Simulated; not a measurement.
# LuPd: response to strain, part 2 of 2

LuPd is deformed so: equal xx and yy strain of -2 %. What stress and forces result, by LAPW, PAW and all-electron datasets made for the crystal?

DFT PBEsol; a database cell (COD). «Crystal datasets» are all-electron PAW datasets made for this crystal. Earlier steps stand in the parts before.

### 5 Datasets made for this crystal

File input.yaml:

```yaml
crystal:
  lattice:
    - [3.3467, 0.0, 0.0]
    - [0.0, 3.3467, 0.0]
    - [0.0, 0.0, 3.415]
  atoms:
    - { symbol: Lu, position: [0.0, 0.0, 0.0] }
    - { symbol: Pd, position: [0.5, 0.5, 0.5] }
kpoints:
  mp_grid: { grid: [10, 10, 10] }
scf:
  occupations: { method: fermi_dirac, width: 0.05 }
hamiltonian:
  xc: pbesol
  pseudopotentials: { kind: all_electron, datasets: crystal }
output:
  forces: true
  stress: true
  eigenvalues: true
  efg: { contact_densities: true }
```

Run with:

```console
> dft run input.yaml --threads 1 --pin off --max-ram 3072MiB --backend cpu --events-out ev --progress --plain --runs-dir out
```

Output:

```text
hamiltonian.pseudopotentials.datasets: crystal makes datasets for this crystal and solves the spheres of its atoms anew in each pass: cutoff 340.0 eV, the density's 1360.0 eV; for an error of 0.50 meV an atom under PBE, 1.0 meV for the cell; an energy difference from a run of another recipe may be off by several times the error for the cell, under r2SCAN by more, where some 0.1 meV an atom stays at smaller errors; Pd in spheres of 1.376 Å, 18 of its electrons in bands; Lu in spheres of 1.376 Å, 25 of its electrons in bands
band count auto-derived: 28 (N_el = 43.0; filled up to band 22; 26 by the electrons, moments and atoms)
Pd, Lu: output.efg is read without spin–orbit coupling, which moves field gradients at and beside such atoms by some per cent and up to a factor of two; PAW files take it under magnetization.noncollinear and magnetization.spin_orbit
Engine: dft
Pseudopotentials: kind: all_electron
Pseudopotential: Lu, paw, valence charge 25, recommended cutoff 340 eV (normal), Koelling and Harmon's equation, gaussian nucleus
Pseudopotential: Pd, paw, valence charge 18, recommended cutoff 340 eV (normal), Koelling and Harmon's equation, gaussian nucleus
Functional definition: PBEsol
  exchange = pbesol_x
  correlation = pbesol_c
Crystal: 2 atoms, lattice volume = 38.249 Å³
Basis set: ecut = 340 eV, 523 PW (Γ), exchange–correlation on 48×48×48 points (8 copies of the dense FFT grid, shifted against one another)
Bands: 28, of which v1, the nominal top of the filled ones, is band 22 counted from 1 (21 counted from 0)
Symmetry: 16 space group operations
Space group: P4/mmm (ITA 123), of the structure as read, at distance tolerance 3.4e-5 Å
k-points: 126 of 1000
Non-local potential: Lu, projectors of the file, l = 0: 2, l = 1: 2, l = 2: 1, l = 3: 2
Non-local potential: Pd, projectors of the file, l = 0: 2, l = 1: 2, l = 2: 2
PAW form: soft (Blöchl's): semilocal exchange-correlation on the pseudo side does not see the compensation charge
PAW one-centre angular grid: Lu, 590 points (default); XC on its mesh's 1827 points in the sphere
PAW one-centre angular grid: Pd, 590 points (default); XC on its mesh's 1877 points in the sphere
Initial density: superposition of atomic densities (neutral atoms: chi_scale 0, normalization atom)
Initial wavefunctions: pseudopotential atomic-orbital guess
Functional: x = pbesol(κ = 0.804, μ = 0.12345679012345678), c = pbesol(β = 0.046)
iter 1 solved again at ethr=5.33e-3 eV; its pass at ethr=1.00e-1 eV (dr2=2.29e0 eV) is discarded
SCF iter   1: F=—  HF=-533364.932747 eV  |F-HF|=—  |Δ(HF+E_count)|=         —  Δρ=7.78e-2  dr2=2.42e0  ethr=5.33e-3  ⟨swp⟩=2.1  Hψ=16949  notcnv=0
preconditioner: auto → Kerker (q_TF=auto, 2.782 Å⁻¹)  [metal: Δε(μ)=0.016 eV  Ē_g=12.593 eV  σ=0.050 eV  W_gap=0.08  n_scr=18 (ndim 8)  ℏωp=34.5 eV  f_vac=0.000  D(μ)=1.79/eV (n_scr^D=18)]
SCF iter   2: F=—  HF=-533364.544725 eV  |F-HF|=—  |Δ(HF+E_count)|=   3.88e-1  Δρ=2.10e-2  dr2=2.34e-1  ethr=5.33e-3  ⟨swp⟩=3.0  Hψ=7372  notcnv=0
SCF iter   3: F=—  HF=-533364.450440 eV  |F-HF|=—  |Δ(HF+E_count)|=   9.43e-2  Δρ=1.85e-2  dr2=1.42e-1  ethr=5.44e-4  ⟨swp⟩=2.8  Hψ=7216  notcnv=0  defer=2
SCF iter   4: F=—  HF=-533364.430970 eV  |F-HF|=—  |Δ(HF+E_count)|=   1.95e-2  Δρ=1.02e-2  dr2=6.93e-2  ethr=3.29e-4  ⟨swp⟩=3.0  Hψ=9239  notcnv=0  defer=2
SCF iter   5: F=—  HF=-533364.434221 eV  |F-HF|=—  |Δ(HF+E_count)|=   3.25e-3  Δρ=6.42e-3  dr2=2.26e-2  ethr=1.61e-4  ⟨swp⟩=2.9  Hψ=7288  notcnv=0
iter 6 solved again at ethr=2.27e-6 eV; its pass at ethr=5.26e-5 eV (dr2=9.76e-4 eV) is discarded
SCF iter   6: F=—  HF=-533364.427967 eV  |F-HF|=—  |Δ(HF+E_count)|=   6.25e-3  Δρ=1.72e-3  dr2=9.57e-4  ethr=2.27e-6  ⟨swp⟩=2.2  Hψ=13470  notcnv=0
SCF iter   7: F=—  HF=-533364.429723 eV  |F-HF|=—  |Δ(HF+E_count)|=   1.76e-3  Δρ=1.89e-3  dr2=1.33e-3  ethr=2.23e-6  ⟨swp⟩=3.0  Hψ=6721  notcnv=0
SCF iter   8: F=—  HF=-533364.429796 eV  |F-HF|=—  |Δ(HF+E_count)|=   7.23e-5  Δρ=5.52e-4  dr2=1.57e-4  ethr=2.23e-6  ⟨swp⟩=2.0  Hψ=7581  notcnv=0
SCF iter   9: F=—  HF=-533364.429805 eV  |F-HF|=—  |Δ(HF+E_count)|=   9.75e-6  Δρ=3.18e-4  dr2=4.84e-5  ethr=3.66e-7  ⟨swp⟩=3.0  Hψ=7039  notcnv=0
SCF iter  10: F=—  HF=-533364.429646 eV  |F-HF|=—  |Δ(HF+E_count)|=   1.59e-4  Δρ=5.39e-5  dr2=1.48e-6  ethr=1.12e-7  ⟨swp⟩=2.1  Hψ=6295  notcnv=0
SCF iter  11: F=—  HF=-533364.429646 eV  |F-HF|=—  |Δ(HF+E_count)|=   3.04e-7  Δρ=1.45e-5  dr2=6.73e-8  ethr=3.44e-9  ⟨swp⟩=3.0  Hψ=7580  notcnv=0
SCF iter  12: F=-533364.429646 eV  HF=-533364.429646 eV  |F-HF|=1.02e-8  |Δ(HF+E_count)|=   1.18e-8  Δρ=5.10e-6  dr2=1.19e-8  ethr=1.56e-10  ⟨swp⟩=2.6  Hψ=6415  notcnv=0
SCF 1 converged in 12 iterations: F = -533364.429646 eV  dr2 = 1.19e-8
  Residual-converged pass: ⟨swp⟩=3.0  Hψ=7408  notcnv=0  max |occ|·‖R‖ = 5.2e-6 eV (tolerance 5.3e-6 eV)  dr2=1.20e-8  dr2_onsite=6.77e-9  max |Δocc| = 7.1e-10
SCF converged after 12 iterations
Free energy (F): -533364.429646 eV
Harris-Foulkes:  -533364.429646 eV  (|F-HF|=1.02e-8)
Internal energy: -533364.416202 eV  (E = F + TS)
E sigma→0 (E₀):  -533364.422924 eV
Entropy (-TS):   -0.013444 eV (-6.722 meV/atom)
Past the cutoff: the bands carry plane waves up to 1.75 times it, of which those up to 1.5 times it add -0.000678 eV an atom, each by itself; the spheres take 0.000314 eV an atom off the energy for waves past 1.75 times it
By the cutoff:   a pressure is off by up to 0.007 GPa (1.2 times the spheres' own share and the shells' term, over an atom's volume, and 0.004 GPa: a bound that held against runs at twice the plane waves)
Past the cutoffs: a stress includes 0.0051 GPa for waves and charges beyond them, in addition to the slope of what the spheres take
In the spheres:  the bands' charges fall short by 3.2e-7 e at most (sound up to 1e-3)
Fermi energy:    20.299291 eV
--- Per-component energies (eV) ---
  The terms above E_closure are by the made datasets' own strengths, without shells solved beside the bands.
--- Forces (eV/Å), atoms counted from 1 ---
  atom   1  Lu    -0.00000000     0.00000000     0.00000000
  atom   2  Pd     0.00000000     0.00000000     0.00000000
  max |Σ_I F_I| component: 9.86e-31 eV/Å
--- Stress (GPa, compression-positive) ---
        2.485134       0.000000       0.000000
        0.000000       2.485134       0.000000
        0.000000       0.000000       1.846963
  P = ⅓ Tr σ = 2.2724 GPa (22.724 kbar)
--- PAW observables at the nuclei: V_zz in 10²¹ V/m², potentials from the cell's mean, atoms counted from 1 ---
  atom   1  Lu V_zz =    -1.220223   η = 0.0000   by run symmetry: allowed
            electrostatic potential = -13872.038272 V   contact ρ = 6952986.115911 e/Å³
  atom   2  Pd V_zz =    -0.506886   η = 0.0000   by run symmetry: allowed
            electrostatic potential = -7251.809083 V   contact ρ = 864391.750372 e/Å³
--- Band table (eV; the first three rows and the last of 126) ---
  k-point 0: bands = ["-64.5517", "-35.8272", "-30.2975", "-30.2951", "-30.2951", "-6.4117", "-6.3881", "-6.3881", "12.9496", "15.3951", "15.3996", "15.3996", "15.4113", "15.4144", "15.4144", "15.4419", "15.4977", "15.5152", "17.2758", "17.2758", "17.3528", "21.9331", "22.0817", "26.3323", "26.3323"]
  k-point 1: bands = ["-64.5516", "-35.8263", "-30.2990", "-30.2949", "-30.2949", "-6.4447", "-6.3863", "-6.3863", "13.1378", "15.3194", "15.3958", "15.3962", "15.3962", "15.4157", "15.4157", "15.4330", "15.6069", "15.6502", "17.2695", "17.2695", "17.3839", "21.8128", "22.0641", "25.4856", "25.4856"]
  k-point 2: bands = ["-64.5514", "-35.8237", "-30.3027", "-30.2945", "-30.2945", "-6.5300", "-6.3817", "-6.3817", "13.6787", "15.2469", "15.3794", "15.3822", "15.3822", "15.4106", "15.4242", "15.4242", "15.8708", "15.8885", "17.2555", "17.2555", "17.4657", "21.4893", "21.8189", "24.3610", "24.3610"]
  k-point 125: bands = ["-64.5489", "-35.7843", "-30.3147", "-30.3147", "-30.3115", "-6.6989", "-6.6989", "-6.6521", "15.3657", "15.3913", "15.3913", "15.4006", "15.4462", "15.4462", "15.4485", "16.4701", "16.5178", "16.5178", "18.1488", "18.2106", "18.9041", "18.9987", "18.9987", "24.8780", "27.4848"]
```

Wall time 26 s (1 thread of Intel Xeon Platinum 8488C (Sapphire Rapids), shared host); peak memory 0.82 GiB.

In short: pressure 2.27 GPa; no gap; Vzz Lu1 -1.22 (η = 0.00), Pd2 -0.51 (η = 0.00) (10²¹ V/m²).

### 6 Stress and forces compared

Stress (GPa, compression positive):

```csv
method,xx,yy,zz,yz,xz,xy
LAPW,2.49,2.49,1.85,0.00,0.00,0.00
PAW,2.48,2.48,1.84,0.00,0.00,0.00
crystal datasets,2.49,2.49,1.85,0.00,0.00,0.00
```

```
          method  pressure (GPa)  Vzz Lu1 (10²¹ V/m²)  Vzz Pd2 (10²¹ V/m²)  SCF cycles, all passes
            LAPW            2.27                    –                    –                      12
             PAW            2.27                -1.21                -0.50                       8
crystal datasets            2.27                -1.22                -0.51                      12
```

### 7 Outcome

This closing draws on all 2 parts.

```
                                 quantity                                           value
                                 pressure  LAPW 2.27, PAW 2.27, crystal datasets 2.27 GPa
largest shear or deviatoric stress (LAPW)                                        0.43 GPa
```

**Reading.** The largest part of the stress beyond the pressure is 0.43 GPa in size, in the zz component; the atoms are carried along and not relaxed. No run of the undeformed cell stands beside it, so the pressure holds what the given cell had before the change. PAW: stress within 0.01 GPa of LAPW. Crystal datasets: stress within 0.01 GPa of LAPW. Spin-orbit coupling is left out, though the cell holds Lu; in elements this heavy it can shift bands and gaps by tenths of an eV.
